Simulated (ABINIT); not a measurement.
TeAs, 2 atoms in the cell. Symmetry: Fm-3m, No. 225, cubic system. Conventional cell: a = 5.935 Å, b = 5.935 Å, c = 5.935 Å, α = 90.00°, β = 90.00°, γ = 90.00°. Te (site symmetry m-3m) is surrounded by 6 As at 2.97 Å. Around As (site symmetry m-3m) lie 6 Te at 2.97 Å. The cell comes from a database or a generator and needn't be the stable form of this composition.

- Program: ABINIT 10.8.3 (patched build)
- Task: single point
- Functional: LDA
- Potentials or basis: HGH LDA
- Cutoff: 490 eV
- k mesh: 6 × 6 × 6
- Occupations: fermi-dirac, width 0.05 eV
- Spin: spin-orbit coupling, no magnetisation

Potentials or basis: HGH LDA.

Run with:

```console
$ abinit run.abi > log 2>&1
```

Hardware: 1 thread of Arm Neoverse V1, with other jobs on the host.

Q: How long does it take, and how much memory?

A: It took 27 s on 1 thread of Arm Neoverse V1 (shared host), peak memory 0.07 GiB. Counts: scf iterations 8, mpi ranks 1, k points 16, bands 20, plane waves 1303.
